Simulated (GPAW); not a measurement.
Crystal: MnCo.

```
Co Mn
1.0
     2.85360    0.00000    0.00000
     0.00000    2.85360    0.00000
     0.00000    0.00000    2.85360
Co Mn
1 1
Cartesian
  1.4268 1.4268 1.4268
  0.0000 0.0000 0.0000
```

The cell comes from a database or a generator and needn't be the stable form of this composition.

* Program: GPAW 26.7.0
* Task: single point
* Functional: PBEsol
* Potentials or basis: PAW data sets generated in the run's folder for this functional
* Cutoff: 600 eV
* Basis: pw
* k mesh: 9 × 9 × 9
* Occupations: fermi-dirac, width 0.05 eV
* Spin: collinear spin, ferromagnetic start
* Starting moments: [2.0, 4.0] μB

On this cell: pressure -8.7 GPa; largest force zero by symmetry; net moment 4.01 μB per cell; site moments Co +1.25; Mn +2.71 μB; band gap on the k mesh none (metal or under the smearing width).

The same run follows on a disturbed copy (atoms moved at random, drawn with an rms of 0.05 Å):

```xyz
2
Lattice="2.8536 0.0000 0.0000 0.0000 2.8536 0.0000 0.0000 0.0000 2.8536" Properties=species:S:1:pos:R:3 pbc="T T T"
Co    1.4243    1.4393    1.3984
Mn   -0.0262    0.0121   -0.0093
```

Question: What does the disturbed cell give?

Answer: The energy (extrapolated to zero smearing) moves by +1.6 meV/atom; pressure -8.6 GPa; largest force 0.210 eV/Å; net moment 4.01 μB per cell; site moments Co +1.25; Mn +2.71 μB; band gap on the k mesh none (metal or under the smearing width).

Forces on the atoms (eV/Å):
```
Co  -0.163 -0.003  0.131
Mn   0.163  0.003 -0.131
```

Of two timed runs behind this (PBEsol single point; inputs of 2 atoms), the shorter took 41 s of wall time and the longer 6.1 min, on one thread of Arm Neoverse V2. The hosts were shared, so the times are rough.
